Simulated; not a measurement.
# InSb: the cost of one run

Method: DFT PBE, scalar-relativistic, plane waves, PAW.

## 1. Starting point

Symmetry: Imm2, No. 44, orthorhombic system. Conventional cell: a = 5.853 Å, b = 6.159 Å, c = 3.161 Å, α = 90.00°, β = 90.00°, γ = 90.00°. In (site symmetry mm2) is surrounded by 6 Sb at 3.08 to 3.41 Å and 2 In at 3.16 Å. Sb (site symmetry mm2) is surrounded by 6 In at 3.08 to 3.41 Å and 2 Sb at 3.16 Å.

Coordinates:

```cif
data_structure
_symmetry_space_group_name_H-M 'P 1'
_symmetry_Int_Tables_number 1
_cell_length_a 11.7062
_cell_length_b 12.3177
_cell_length_c 12.6432
_cell_angle_alpha 90.000
_cell_angle_beta 90.000
_cell_angle_gamma 90.000
_cell_volume 1823.06
loop_
_atom_site_label
_atom_site_type_symbol
_atom_site_fract_x
_atom_site_fract_y
_atom_site_fract_z
_atom_site_occupancy
In1 In 0.00000 0.25000 0.02441 1
In2 In 0.25000 0.00000 0.14941 1
In3 In 0.50000 0.25000 0.02441 1
In4 In 0.75000 0.00000 0.14941 1
In5 In 0.00000 0.75000 0.02441 1
In6 In 0.00000 0.25000 0.27442 1
In7 In 0.25000 0.50000 0.14941 1
In8 In 0.50000 0.75000 0.02441 1
In9 In 0.25000 0.00000 0.39942 1
In10 In 0.50000 0.25000 0.27442 1
In11 In 0.75000 0.50000 0.14941 1
In12 In 0.75000 0.00000 0.39942 1
In13 In 0.00000 0.75000 0.27442 1
In14 In 0.00000 0.25000 0.52441 1
In15 In 0.25000 0.50000 0.39942 1
In16 In 0.50000 0.75000 0.27442 1
In17 In 0.25000 0.00000 0.64941 1
In18 In 0.50000 0.25000 0.52441 1
In19 In 0.75000 0.50000 0.39942 1
In20 In 0.75000 0.00000 0.64941 1
In21 In 0.00000 0.75000 0.52441 1
In22 In 0.00000 0.25000 0.77441 1
In23 In 0.25000 0.50000 0.64941 1
In24 In 0.50000 0.75000 0.52441 1
In25 In 0.25000 0.00000 0.89941 1
In26 In 0.50000 0.25000 0.77441 1
In27 In 0.75000 0.50000 0.64941 1
In28 In 0.75000 0.00000 0.89941 1
In29 In 0.00000 0.75000 0.77441 1
In30 In 0.25000 0.50000 0.89941 1
In31 In 0.50000 0.75000 0.77441 1
In32 In 0.75000 0.50000 0.89941 1
Sb1 Sb 0.00000 0.00000 0.03788 1
Sb2 Sb 0.50000 0.00000 0.03788 1
Sb3 Sb 0.00000 0.50000 0.03788 1
Sb4 Sb 0.00000 0.00000 0.28788 1
Sb5 Sb 0.25000 0.25000 0.16288 1
Sb6 Sb 0.50000 0.50000 0.03788 1
Sb7 Sb 0.50000 0.00000 0.28788 1
Sb8 Sb 0.75000 0.25000 0.16288 1
Sb9 Sb 0.00000 0.50000 0.28788 1
Sb10 Sb 0.25000 0.75000 0.16288 1
Sb11 Sb 0.00000 0.00000 0.53788 1
Sb12 Sb 0.25000 0.25000 0.41288 1
Sb13 Sb 0.50000 0.50000 0.28788 1
Sb14 Sb 0.75000 0.75000 0.16288 1
Sb15 Sb 0.50000 0.00000 0.53788 1
Sb16 Sb 0.75000 0.25000 0.41288 1
Sb17 Sb 0.00000 0.50000 0.53788 1
Sb18 Sb 0.25000 0.75000 0.41288 1
Sb19 Sb 0.00000 0.00000 0.78788 1
Sb20 Sb 0.25000 0.25000 0.66288 1
Sb21 Sb 0.50000 0.50000 0.53788 1
Sb22 Sb 0.75000 0.75000 0.41288 1
Sb23 Sb 0.50000 0.00000 0.78788 1
Sb24 Sb 0.75000 0.25000 0.66288 1
Sb25 Sb 0.00000 0.50000 0.78788 1
Sb26 Sb 0.25000 0.75000 0.66288 1
Sb27 Sb 0.25000 0.25000 0.91288 1
Sb28 Sb 0.50000 0.50000 0.78788 1
Sb29 Sb 0.75000 0.75000 0.66288 1
Sb30 Sb 0.75000 0.25000 0.91288 1
Sb31 Sb 0.25000 0.75000 0.91288 1
Sb32 Sb 0.75000 0.75000 0.91288 1
```

The runs take a perfect supercell of 64 atoms; the defect goes to fractional position (0.417, 0.667, 0.417).

## 2. The perfect supercell

input.yaml reads:

```yaml
crystal:
  lattice:
    - [11.706156, 0.0, 0.0]
    - [0.0, 12.317744, 0.0]
    - [0.0, 0.0, 12.643168]
  atoms:
    - { symbol: In, position: [0.0, 0.25, 0.024415] }
    - { symbol: In, position: [0.25, 0.0, 0.149415] }
    - { symbol: In, position: [0.5, 0.25, 0.024415] }
    - { symbol: In, position: [0.75, 0.0, 0.149415] }
    - { symbol: In, position: [0.0, 0.75, 0.024415] }
    - { symbol: In, position: [0.0, 0.25, 0.274415] }
    - { symbol: In, position: [0.25, 0.5, 0.149415] }
    - { symbol: In, position: [0.5, 0.75, 0.024415] }
    - { symbol: In, position: [0.25, 0.0, 0.399415] }
    - { symbol: In, position: [0.5, 0.25, 0.274415] }
    - { symbol: In, position: [0.75, 0.5, 0.149415] }
    - { symbol: In, position: [0.75, 0.0, 0.399415] }
    - { symbol: In, position: [0.0, 0.75, 0.274415] }
    - { symbol: In, position: [0.0, 0.25, 0.524415] }
    - { symbol: In, position: [0.25, 0.5, 0.399415] }
    - { symbol: In, position: [0.5, 0.75, 0.274415] }
    - { symbol: In, position: [0.25, 0.0, 0.649415] }
    - { symbol: In, position: [0.5, 0.25, 0.524415] }
    - { symbol: In, position: [0.75, 0.5, 0.399415] }
    - { symbol: In, position: [0.75, 0.0, 0.649415] }
    - { symbol: In, position: [0.0, 0.75, 0.524415] }
    - { symbol: In, position: [0.0, 0.25, 0.774415] }
    - { symbol: In, position: [0.25, 0.5, 0.649415] }
    - { symbol: In, position: [0.5, 0.75, 0.524415] }
    - { symbol: In, position: [0.25, 0.0, 0.899415] }
    - { symbol: In, position: [0.5, 0.25, 0.774415] }
    - { symbol: In, position: [0.75, 0.5, 0.649415] }
    - { symbol: In, position: [0.75, 0.0, 0.899415] }
    - { symbol: In, position: [0.0, 0.75, 0.774415] }
    - { symbol: In, position: [0.25, 0.5, 0.899415] }
    - { symbol: In, position: [0.5, 0.75, 0.774415] }
    - { symbol: In, position: [0.75, 0.5, 0.899415] }
    - { symbol: Sb, position: [0.0, 0.0, 0.037878] }
    - { symbol: Sb, position: [0.5, 0.0, 0.037878] }
    - { symbol: Sb, position: [0.0, 0.5, 0.037878] }
    - { symbol: Sb, position: [0.0, 0.0, 0.287878] }
    - { symbol: Sb, position: [0.25, 0.25, 0.162878] }
    - { symbol: Sb, position: [0.5, 0.5, 0.037878] }
    - { symbol: Sb, position: [0.5, 0.0, 0.287878] }
    - { symbol: Sb, position: [0.75, 0.25, 0.162878] }
    - { symbol: Sb, position: [0.0, 0.5, 0.287878] }
    - { symbol: Sb, position: [0.25, 0.75, 0.162878] }
    - { symbol: Sb, position: [0.0, 0.0, 0.537878] }
    - { symbol: Sb, position: [0.25, 0.25, 0.412878] }
    - { symbol: Sb, position: [0.5, 0.5, 0.287878] }
    - { symbol: Sb, position: [0.75, 0.75, 0.162878] }
    - { symbol: Sb, position: [0.5, 0.0, 0.537878] }
    - { symbol: Sb, position: [0.75, 0.25, 0.412878] }
    - { symbol: Sb, position: [0.0, 0.5, 0.537878] }
    - { symbol: Sb, position: [0.25, 0.75, 0.412878] }
    - { symbol: Sb, position: [0.0, 0.0, 0.787878] }
    - { symbol: Sb, position: [0.25, 0.25, 0.662878] }
    - { symbol: Sb, position: [0.5, 0.5, 0.537878] }
    - { symbol: Sb, position: [0.75, 0.75, 0.412878] }
    - { symbol: Sb, position: [0.5, 0.0, 0.787878] }
    - { symbol: Sb, position: [0.75, 0.25, 0.662878] }
    - { symbol: Sb, position: [0.0, 0.5, 0.787878] }
    - { symbol: Sb, position: [0.25, 0.75, 0.662878] }
    - { symbol: Sb, position: [0.25, 0.25, 0.912878] }
    - { symbol: Sb, position: [0.5, 0.5, 0.787878] }
    - { symbol: Sb, position: [0.75, 0.75, 0.662878] }
    - { symbol: Sb, position: [0.75, 0.25, 0.912878] }
    - { symbol: Sb, position: [0.25, 0.75, 0.912878] }
    - { symbol: Sb, position: [0.75, 0.75, 0.912878] }
basis:
  ecutwfc: 420
  fft_grid_basis: typed
kpoints:
  mp_grid: { grid: [1, 1, 1] }
hamiltonian:
  xc: pbe
  pseudopotentials: { kind: paw }
scf:
  occupations: { method: gaussian, width: 0.05 }
output:
  forces: true
  stress: false
  eigenvalues: true
  bader: false
  write_density: true
  volumetric_format: npy
```

Run with:

```bash
> dft run input.yaml --threads 8 --pin off --max-ram 16384MiB --backend cpu --events-out ev --progress --plain --runs-dir out
```

Q: Estimate wall time and peak memory on 8 threads of Arm Neoverse V1, shared host.

About 17 s, with a peak of 2.7 GiB.
